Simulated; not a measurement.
# ZnSe: random displacements, part 2 of 2

This session takes ZnSe and sets out to compute energies and forces of randomly disturbed cells.

DFT PBE, scalar-relativistic, plane waves, PAW. The steps go on from the part before.

### 9 Changing settings: mp_grid.shift [0.5, 0.5, 0.5], n_extra_bands 4, ecutwfc left out

Input file input.yaml:

```yaml
crystal:
  lattice:
    - [5.5401117489, -0.2914645167, -0.0721398235]
    - [0.2914645167, -5.7699793629, -0.1316243402]
    - [0.0721398235, -0.1316243402, -5.7742186016]
  atoms:
    - { symbol: Zn, position: [0.0171418796, 0.4914373095, 0.525323033] }
    - { symbol: Zn, position: [0.5546696107, 0.0128063842, 0.4826484652] }
    - { symbol: Zn, position: [0.4929426701, 0.5351748272, 0.0616212578] }
    - { symbol: Zn, position: [0.0002778747, 0.047608293, -0.0354781111] }
    - { symbol: Se, position: [0.751409401, 0.7242614935, 0.7847522487] }
    - { symbol: Se, position: [0.2270483987, 0.1952543947, 0.6859116806] }
    - { symbol: Se, position: [0.1636568582, 0.7485466231, 0.2277094144] }
    - { symbol: Se, position: [0.7928533069, 0.2449106748, 0.2675120114] }
kpoints:
  mp_grid: { grid: [6, 6, 6], shift: [0.5, 0.5, 0.5] }
hamiltonian:
  xc: pbe
scf:
  occupations: { method: gaussian, width: 0.05 }
  n_extra_bands: 4
output:
  forces: true
  eigenvalues: true
  stress: true
```

Started as:

```sh
$ dft run input.yaml --threads 2 --pin off --max-ram 5120MiB --backend cpu --events-out ev --progress --plain --runs-dir out
```

The program printed:

```text
Warning: RAYON_NUM_THREADS=2 ignored (pool sized by the plan → 2); use --threads N
scf.n_extra_bands = 4 over 56 filled bands (N_el = 112.0): the run solves 60 bands
Engine: dft, x86_64-unknown-linux-gnu
Pseudopotentials: kind: paw
Pseudopotential: Zn, paw, valence charge 12, recommended cutoff 420 eV (normal), Zn.paw
Pseudopotential: Se, paw, valence charge 16, recommended cutoff 420 eV (normal), Se.paw
Functional definition: PBE
  parameter kappa = 0.804
  parameter beta = 0.06672455060314922
  exchange = pbe_x(kappa = kappa, mu = beta*pi^2/3)
  correlation = pbe_c(beta = beta)
Crystal: 8 atoms, lattice volume = 183.970 Å³
Basis set: ecut = 420 eV, 3605 PW (Γ), exchange–correlation on 80×80×80 points (8 copies of the dense FFT grid, shifted against one another)
Bands: 60, of which v1, the nominal top of the filled ones, is band 56 counted from 1 (55 counted from 0)
Symmetry: 1 space group operations
Space group: P1 (ITA 1), of the structure as read, at distance tolerance 5.7e-5 Å
k-points: 108 of 216 (time reversal used)
Non-local potential: Zn, projectors of the file, l = 0: 2, l = 1: 2, l = 2: 3, l = 3: 1
Non-local potential: Se, projectors of the file, l = 0: 2, l = 1: 2, l = 2: 3, l = 3: 1
PAW form: soft (Blöchl's): semilocal exchange-correlation on the pseudo side does not see the compensation charge
PAW one-centre angular grid: Zn, 590 points (default); XC on 64 Gauss nodes
PAW one-centre angular grid: Se, 590 points (default); XC on 64 Gauss nodes
Initial density: superposition of atomic densities (neutral atoms: chi_scale 0, normalization atom), corrected by the library's trained network
Initial wavefunctions: pseudopotential atomic-orbital guess
Functional: x = pbe(κ = 0.804, μ = 0.2195149727645171), c = pbe(β = 0.06672455060314922)
SCF iter   1: F=—  HF=-35155.692874 eV  |F-HF|=—  |Δ(HF+E_count)|=         —  Δρ=1.19e-3  dr2=4.31e-3  ethr=1.77e-3  ⟨swp⟩=6.0  Hψ=26848  notcnv=0
preconditioner: auto → Resta (q_TF=auto, 2.512 Å⁻¹)  ε∞=7.3  [insulator: Δε(μ)=1.619 eV  Ē_g=9.251 eV  σ=0.050 eV  W_gap=1.00  n_scr=50 (ndim 8)  ℏωp=23.2 eV  f_vac=0.118  D(μ)=0.00/eV (n_scr^D=0)  ε∞_Penn≈7.3]
SCF iter   2: F=—  HF=-35155.692227 eV  |F-HF|=—  |Δ(HF+E_count)|=   6.47e-4  Δρ=6.69e-4  dr2=1.51e-3  ethr=3.85e-6  ⟨swp⟩=2.0  Hψ=13594  notcnv=0
SCF iter   3: F=—  HF=-35155.692357 eV  |F-HF|=—  |Δ(HF+E_count)|=   1.30e-4  Δρ=3.23e-4  dr2=1.42e-4  ethr=1.35e-6  ⟨swp⟩=2.0  Hψ=11988  notcnv=0
SCF iter   4: F=—  HF=-35155.692248 eV  |F-HF|=—  |Δ(HF+E_count)|=   1.09e-4  Δρ=1.20e-4  dr2=4.30e-5  ethr=1.27e-7  ⟨swp⟩=2.0  Hψ=11988  notcnv=0
SCF iter   5: F=—  HF=-35155.692256 eV  |F-HF|=—  |Δ(HF+E_count)|=   8.10e-6  Δρ=9.58e-5  dr2=1.97e-5  ethr=3.84e-8  ⟨swp⟩=2.0  Hψ=11988  notcnv=0
SCF iter   6: F=—  HF=-35155.692245 eV  |F-HF|=—  |Δ(HF+E_count)|=   1.11e-5  Δρ=3.03e-5  dr2=3.61e-6  ethr=1.76e-8  ⟨swp⟩=2.0  Hψ=11988  notcnv=0
SCF iter   7: F=—  HF=-35155.692247 eV  |F-HF|=—  |Δ(HF+E_count)|=   1.92e-6  Δρ=1.31e-5  dr2=3.86e-7  ethr=3.22e-9  ⟨swp⟩=2.0  Hψ=11988  notcnv=0
SCF iter   8: F=—  HF=-35155.692247 eV  |F-HF|=—  |Δ(HF+E_count)|=   3.24e-7  Δρ=9.82e-6  dr2=1.35e-7  ethr=8.93e-11  ⟨swp⟩=6.2  Hψ=32422  notcnv=0
SCF iter   9: F=-35155.692247 eV  HF=-35155.692247 eV  |F-HF|=1.34e-8  |Δ(HF+E_count)|=   1.56e-8  Δρ=4.16e-6  dr2=2.45e-8  ethr=8.93e-11  ⟨swp⟩=5.2  Hψ=29561  notcnv=0
SCF 1 converged in 9 iterations: F = -35155.692247 eV  dr2 = 2.45e-8
SCF converged after 9 iterations
Free energy (F): -35155.692247 eV
Harris-Foulkes:  -35155.692247 eV  (|F-HF|=1.34e-8)
Internal energy: -35155.692247 eV  (E = F + TS)
E sigma→0 (E₀):  -35155.692247 eV
Fermi energy:    7.565897 eV
--- Per-component energies (eV) ---
  E_band       = -1546.819911
  E_kinetic    = 1005.003324
  E_local      = -18016.944294  (includes V_loc(G=0)·N_el)
  E_nonlocal   = 71.291475
  E_hartree    = 8351.867587
  E_xc         = -968.190833
  E_vxc        = -603.863112  (∫ρ·V_xc dr)
  E_paw        = -14953.817187  (= ΣΔE_a)
  E_vpaw       = -706.046059  (= ΣTr[D̂ρ^β])
  E_aug_tail   = -0.003833  (compensation charges beyond the density's cutoff)
  E_ewald      = -10644.898486
  E_smearing   = -0.000000  (= −TS)
  E_closure    = -0.000000  (closes the sum)
  Σ components = -35155.692247   (vs F -35155.692247, Δ=0.00e0)
--- Forces (eV/Å), atoms counted from 1 ---
  atom   1  Zn    -1.28340581    -1.92035915     0.85700603
  atom   2  Zn    -0.28840391     1.46739723    -0.54135562
  atom   3  Zn     0.40419447     0.48571371     0.12991527
  atom   4  Zn    -0.92590423     1.14601940    -0.29824261
  atom   5  Se    -0.36601656    -0.72482932     0.78784407
  atom   6  Se     2.25877997     0.42578736    -1.00894456
  atom   7  Se     1.32166504     0.28960568    -0.71452498
  atom   8  Se    -1.12090882    -1.16933593     0.78829321
  max |Σ_I F_I| component: 9.20e-6 eV/Å
--- Stress (GPa, compression-positive) ---
        7.259459       3.340885       1.740005
        3.340884       7.054391      -2.640709
        1.740005      -2.640709       6.317949
  P = ⅓ Tr σ = 6.8773 GPa (68.773 kbar)
--- Band table (eV; the first three rows and the last of 108) ---
  k-point 0: bands = ["-40.4561", "-40.4479", "-40.4379", "-40.4205", "-40.4189", "-40.2079", "-40.1986", "-40.1201", "-40.1050", "-40.0916", "-40.0474", "-40.0426", "-40.0250", "-40.0043", "-40.0038", "-40.0013", "-39.9975", "-39.9378", "-39.9292", "-39.9161", "-6.8647", "-5.9188", "-5.6230", "-5.3069", "-0.3891", "-0.3253", "-0.1780", "-0.1570", "-0.0658", "-0.0277", "0.0567", "0.0703", "0.1303", "0.1638", "0.1898", "0.2312", "0.2449", "0.2873", "0.3153", "0.3402", "0.3861", "0.4143", "0.4561", "0.4962", "1.4619", "1.8666", "2.2020", "4.1144", "4.2629", "4.3615", "4.5973", "5.0207", "5.3105", "5.9801", "6.1654", "6.7192", "8.3810", "9.2161", "9.4356", "9.7205"]
  k-point 1: bands = ["-40.4561", "-40.4479", "-40.4379", "-40.4205", "-40.4189", "-40.2079", "-40.1986", "-40.1201", "-40.1050", "-40.0916", "-40.0474", "-40.0426", "-40.0250", "-40.0043", "-40.0038", "-40.0013", "-39.9975", "-39.9378", "-39.9292", "-39.9161", "-6.7690", "-6.0251", "-5.6034", "-5.3485", "-0.3965", "-0.3283", "-0.1706", "-0.1322", "-0.0899", "-0.0186", "0.0576", "0.0870", "0.1161", "0.1564", "0.1802", "0.2252", "0.2371", "0.2787", "0.2964", "0.3283", "0.3864", "0.4094", "0.4919", "0.5295", "1.6534", "1.8456", "2.3446", "3.8549", "4.1545", "4.2984", "4.4243", "5.1484", "5.2793", "5.5720", "5.9826", "6.5685", "9.1035", "9.5086", "9.8345", "10.0446"]
  k-point 2: bands = ["-40.4561", "-40.4479", "-40.4379", "-40.4205", "-40.4189", "-40.2079", "-40.1986", "-40.1201", "-40.1050", "-40.0916", "-40.0474", "-40.0426", "-40.0250", "-40.0043", "-40.0038", "-40.0013", "-39.9975", "-39.9378", "-39.9292", "-39.9161", "-6.5997", "-6.2115", "-5.5801", "-5.3947", "-0.4115", "-0.3300", "-0.1852", "-0.1269", "-0.0824", "0.0001", "0.0532", "0.0861", "0.0968", "0.1581", "0.1772", "0.2098", "0.2269", "0.2498", "0.2866", "0.3315", "0.3817", "0.4086", "0.5359", "0.5855", "1.8335", "1.9488", "2.8193", "3.5241", "3.7946", "4.1158", "4.2719", "4.6200", "5.4510", "5.6958", "5.8193", "6.2624", "9.8212", "10.0051", "10.3839", "10.8391"]
  k-point 107: bands = ["-40.4561", "-40.4479", "-40.4379", "-40.4205", "-40.4189", "-40.2079", "-40.1986", "-40.1201", "-40.1050", "-40.0916", "-40.0474", "-40.0426", "-40.0250", "-40.0043", "-40.0038", "-40.0013", "-39.9975", "-39.9378", "-39.9292", "-39.9161", "-6.6069", "-6.1228", "-5.6039", "-5.4552", "-0.3989", "-0.3314", "-0.1963", "-0.1039", "-0.0606", "0.0006", "0.0402", "0.0837", "0.1044", "0.1597", "0.1867", "0.1899", "0.2098", "0.2635", "0.3099", "0.3396", "0.3921", "0.4179", "0.4771", "0.5492", "1.5142", "2.2031", "3.3299", "3.4500", "3.6674", "4.1883", "4.4215", "4.6641", "4.9776", "5.1606", "5.7180", "6.3623", "9.8150", "9.9911", "10.4424", "10.6201"]
```

Wall time 64 s (2 threads of Intel Xeon Platinum 8375C at 2.90GHz (Ice Lake), shared host); peak memory 1.1 GiB.

| run | ending | energy change | pressure (GPa) | gap (eV) | force (eV/Å) | cycles | time |
| --- | --- | --- | --- | --- | --- | --- | --- |
| step 8 | converged | 0 | 6.9 | 1.19 | 2.51 | 9 | 1.9 min |
| variant | converged | 0.0 meV/atom | 6.9 | 1.63 | 2.51 | 9 | 64 s |

Changing the k-point mesh and band count moves the energy by 0.0 meV/atom, and the gap on the mesh goes from 1.19 to 1.63 eV. Sampling errors of the energy have no fixed sign. A gap read on a mesh depends on which points the mesh holds, and a coarse mesh shifts the density too.

### 10 rms move = 0.045 Å

Input file input.yaml:

```yaml
crystal:
  lattice:
    - [5.6877382491, 0.0097218509, -0.0105442845]
    - [-0.0097218509, -5.5722260642, -0.0729608465]
    - [0.0105442845, -0.0729608465, -5.694597653]
  atoms:
    - { symbol: Zn, position: [-0.0030983879, 0.492733143, 0.5005301401] }
    - { symbol: Zn, position: [0.5011465228, -0.0042826931, 0.4967377082] }
    - { symbol: Zn, position: [0.5031810933, 0.4963158883, -0.0107709557] }
    - { symbol: Zn, position: [-0.0035737203, 0.0020358536, 0.0027281107] }
    - { symbol: Se, position: [0.7454666584, 0.7500391619, 0.7531186792] }
    - { symbol: Se, position: [0.2604805872, 0.2507211706, 0.751707743] }
    - { symbol: Se, position: [0.2485387967, 0.7537870394, 0.2523572734] }
    - { symbol: Se, position: [0.7478584498, 0.2586504363, 0.253591301] }
basis:
  ecutwfc: 420
kpoints:
  mp_grid: { grid: [6, 6, 6] }
hamiltonian:
  xc: pbe
scf:
  occupations: { method: gaussian, width: 0.05 }
output:
  forces: true
  stress: true
  eigenvalues: true
```

Started as:

```sh
$ dft run input.yaml --threads 2 --pin off --max-ram 5120MiB --backend cpu --events-out ev --progress --plain --runs-dir out
```

The program printed, cut to the lines that bear on the results:

```text
[...]
SCF converged after 8 iterations
Free energy (F): -35157.986761 eV
[...]
E sigma→0 (E₀):  -35157.986761 eV
Fermi energy:    7.599379 eV
[...]
--- Forces (eV/Å), atoms counted from 1 ---
  atom   1  Zn     0.15625229    -0.29103057    -0.21418463
  atom   2  Zn    -0.14722910    -0.06927194    -0.02891607
  atom   3  Zn    -0.34885071    -0.20731524    -0.55158957
  atom   4  Zn    -0.03020082    -0.07764779     0.00632665
  atom   5  Se     0.60386765    -0.20119829     0.23838778
  atom   6  Se    -0.45910573     0.23079637     0.17569234
  atom   7  Se     0.10850300     0.28492836     0.16987024
  atom   8  Se     0.11675969     0.33073844     0.20441222
[...]
--- Stress (GPa, compression-positive) ---
        2.655294      -0.881973      -0.451361
       -0.881973       3.354523      -1.352040
       -0.451361      -1.352040       2.631520
  P = ⅓ Tr σ = 2.8804 GPa (28.804 kbar)
--- Band table (eV; the first three rows and the last of 112) ---
[...]
```

Wall time 64 s (2 threads of Intel Xeon Platinum 8375C at 2.90GHz (Ice Lake), shared host); peak memory 1.1 GiB.

### 11 At rms move = 0.330 Å

Input file input.yaml:

```yaml
crystal:
  lattice:
    - [5.9144033487, 0.1054092632, 0.1741722679]
    - [-0.1054092632, -5.5924303191, 0.0038458308]
    - [-0.1741722679, 0.0038458308, -5.9305948961]
  atoms:
    - { symbol: Zn, position: [0.0339598318, 0.5034250281, 0.4804297532] }
    - { symbol: Zn, position: [0.5037884861, 0.0046569867, 0.4822605467] }
    - { symbol: Zn, position: [0.4706038032, 0.5004320649, 0.0110688657] }
    - { symbol: Zn, position: [-0.0428262071, 0.0243562175, 0.0329002011] }
    - { symbol: Se, position: [0.7979957614, 0.7565454169, 0.8006182136] }
    - { symbol: Se, position: [0.216841838, 0.2249620804, 0.7114857366] }
    - { symbol: Se, position: [0.2320203595, 0.8109049529, 0.265454089] }
    - { symbol: Se, position: [0.7876161271, 0.1747172526, 0.215782594] }
basis:
  ecutwfc: 420
kpoints:
  mp_grid: { grid: [6, 6, 6] }
hamiltonian:
  xc: pbe
scf:
  occupations: { method: gaussian, width: 0.05 }
output:
  forces: true
  stress: true
  eigenvalues: true
```

Started as:

```sh
$ dft run input.yaml --threads 2 --pin off --max-ram 5120MiB --backend cpu --events-out ev --progress --plain --runs-dir out
```

The program printed, cut to the lines that bear on the results:

```text
Warning: RAYON_NUM_THREADS=2 ignored (pool sized by the plan → 2); use --threads N
[...]
[... 4 set-up lines as earlier in the session ...]
[...]
Crystal: 8 atoms, lattice volume = 195.924 Å³
Basis set: ecut = 420 eV, 3841 PW (Γ), exchange–correlation on 80×80×80 points (8 copies of the dense FFT grid, shifted against one another)
Bands: 68, of which v1, the nominal top of the filled ones, is band 56 counted from 1 (55 counted from 0)
[... 2 set-up lines as earlier in the session ...]
k-points: 112 of 216 (time reversal used)
[...]
SCF iter   9: F=-35151.565154 eV  HF=-35151.565154 eV  |F-HF|=2.37e-8  |Δ(HF+E_count)|=   8.94e-8  Δρ=2.66e-6  dr2=1.93e-8  ethr=8.93e-11  ⟨swp⟩=8.7  Hψ=30635  notcnv=0
[...]
SCF converged after 9 iterations
Free energy (F): -35151.565154 eV
[...]
E sigma→0 (E₀):  -35151.565154 eV
Fermi energy:    6.329272 eV
[...]
--- Forces (eV/Å), atoms counted from 1 ---
  atom   1  Zn    -0.75008660    -0.35397974     0.00033300
  atom   2  Zn     1.40694743    -0.43222256    -1.50523331
  atom   3  Zn     0.26514086    -0.08092102     0.56669649
  atom   4  Zn    11.78301191     7.62516514    11.28350887
  atom   5  Se    -2.16557223     2.50227382     2.79997060
  atom   6  Se     1.38591722    -0.27479808    -1.35616527
  atom   7  Se     0.38997864     2.51352077     1.13540203
  atom   8  Se   -12.31534319   -11.49903890   -12.92449942
[...]
--- Stress (GPa, compression-positive) ---
        9.198800       6.318337       6.383347
        6.318337       8.557791      10.265840
        6.383347      10.265840      11.345440
  P = ⅓ Tr σ = 9.7007 GPa (97.007 kbar)
--- Band table (eV; the first three rows and the last of 112) ---
[...]
```

Run time: 73 s. Hardware: 2 threads of Intel Xeon Platinum 8375C at 2.90GHz (Ice Lake), shared host; peak memory 1.2 GiB.

### 12 Variant: symmetry.detect false, dispersion d3bj

input.yaml, as its differences from that of step 11:

```diff
@@ -14,2 +14,3 @@
     - { symbol: Se, position: [0.7876161271, 0.1747172526, 0.215782594] }
+  symmetry: { detect: false }
 basis:
@@ -20,2 +21,3 @@
   xc: pbe
+  dispersion: d3bj
 scf:
@@ -24,3 +26,3 @@
   forces: true
+  eigenvalues: true
   stress: true
-  eigenvalues: true
```

Started as:

```sh
$ dft run input.yaml --threads 2 --pin off --max-ram 5120MiB --backend cpu --events-out ev --progress --plain --runs-dir out
```

The program printed, cut to the lines that bear on the results:

```text
Warning: RAYON_NUM_THREADS=2 ignored (pool sized by the plan → 2); use --threads N
[...]
[... 4 set-up lines as earlier in the session ...]
[...]
Crystal: 8 atoms, lattice volume = 195.924 Å³
Basis set: ecut = 420 eV, 3841 PW (Γ), exchange–correlation on 80×80×80 points (8 copies of the dense FFT grid, shifted against one another)
Bands: 68, of which v1, the nominal top of the filled ones, is band 56 counted from 1 (55 counted from 0)
[... 1 set-up line as earlier in the session ...]
k-points: 112 of 216 (time reversal used)
[...]
SCF iter   1: F=—  HF=-35153.933979 eV  |F-HF|=—  |Δ(HF+E_count)|=         —  Δρ=1.70e-3  dr2=6.01e-3  ethr=1.77e-3  ⟨swp⟩=6.1  Hψ=30564  notcnv=0  defer=103
[...]
SCF iter   9: F=-35153.934967 eV  HF=-35153.934967 eV  |F-HF|=2.37e-8  |Δ(HF+E_count)|=   8.94e-8  Δρ=2.66e-6  dr2=1.93e-8  ethr=8.93e-11  ⟨swp⟩=8.7  Hψ=30635  notcnv=0
[...]
SCF converged after 9 iterations
Free energy (F): -35153.934967 eV
[...]
E sigma→0 (E₀):  -35153.934967 eV
Fermi energy:    6.329272 eV
[...]
--- Forces (eV/Å), atoms counted from 1 ---
  atom   1  Zn    -0.75702703    -0.35820890     0.00153847
  atom   2  Zn     1.41052060    -0.43427137    -1.50934541
  atom   3  Zn     0.25997042    -0.08274926     0.56264698
  atom   4  Zn    11.78435612     7.62122544    11.28437791
  atom   5  Se    -2.16451332     2.51057287     2.80859081
  atom   6  Se     1.38820371    -0.27144045    -1.36168839
  atom   7  Se     0.39281219     2.51989814     1.13950951
  atom   8  Se   -12.31432864   -11.50502706   -12.92561688
[...]
--- Stress (GPa, compression-positive) ---
        7.057166       6.318416       6.380654
        6.318416       6.408100      10.298224
        6.380654      10.298224       9.196535
  P = ⅓ Tr σ = 7.5539 GPa (75.539 kbar)
--- Band table (eV; the first three rows and the last of 112) ---
[...]
```

Wall time 75 s (2 threads of Intel Xeon Platinum 8375C at 2.90GHz (Ice Lake), shared host); peak memory 1.2 GiB.

| run | ending | energy change | pressure (GPa) | gap (eV) | force (eV/Å) | cycles | time |
| --- | --- | --- | --- | --- | --- | --- | --- |
| step 11 | converged | 0 | 9.7 | 0.65 | 21.24 | 9 | 73 s |
| variant | converged | -296.2 meV/atom (offset of the dispersion model) | 7.6 | 0.65 | 21.24 | 9 | 75 s |

Changing the use of symmetry and dispersion term moves the energy by -296.2 meV/atom, and the pressure goes from 9.7 to 7.6 GPa. The dispersion term adds attraction between atoms and pulls the pressure down.

### 13 Results of the scan

All points in order; energies are free energies above the reference cell:

| rms move (Å) | ΔE (meV/atom) | largest force (eV/Å) | shortest distance (Å) | pressure (GPa) | gap on the mesh (eV) |
| --- | --- | --- | --- | --- | --- |
| 0.000 | 0.0 | 0.00 | 2.45 | 2.1 | 1.29 |
| 0.045 | 15.1 | 0.68 | 2.36 | 2.9 | 1.23 |
| 0.297 | 390.9 | 6.04 | 2.04 | 7.8 | 1.00 |
| 0.330 | 817.8 | 21.24 | 1.75 | 9.7 | 0.65 |
| 0.354 | 563.1 | 7.53 | 2.00 | 6.5 | 0.16 |
| 0.362 | 302.0 | 2.51 | 2.16 | 6.9 | 1.19 |

### 14 Summary of results

What follows sums up all 2 parts.

```
                                                                                          quantity                                                        value
                                                                                    costliest cell                     817.8 meV/atom at an rms move of 0.330 Å
                                          step 5, run with mp_grid.grid [0, 6, 6] (against step 4)                                                      refused
step 9, run with mp_grid.shift [0.5, 0.5, 0.5], n_extra_bands 4, ecutwfc left out (against step 8)  0.0 meV/atom; the gap on the mesh goes from 1.19 to 1.63 eV
                        step 12, run with symmetry.detect false, dispersion d3bj (against step 11)       -296.2 meV/atom; the pressure goes from 9.7 to 7.6 GPa
```

The cost runs from 15.1 to 817.8 meV/atom. Energy over the square of the rms move lies between 2.3 and 7.5 eV/Å² per atom; a harmonic solid under isotropic random moves would keep it roughly constant, while strain and close contacts change it. The gap on the mesh stays between 0.16 and 1.29 eV. Where forces pass 15 eV/Å atoms stand far too close, the PAW spheres overlap strongly and those numbers are rough.
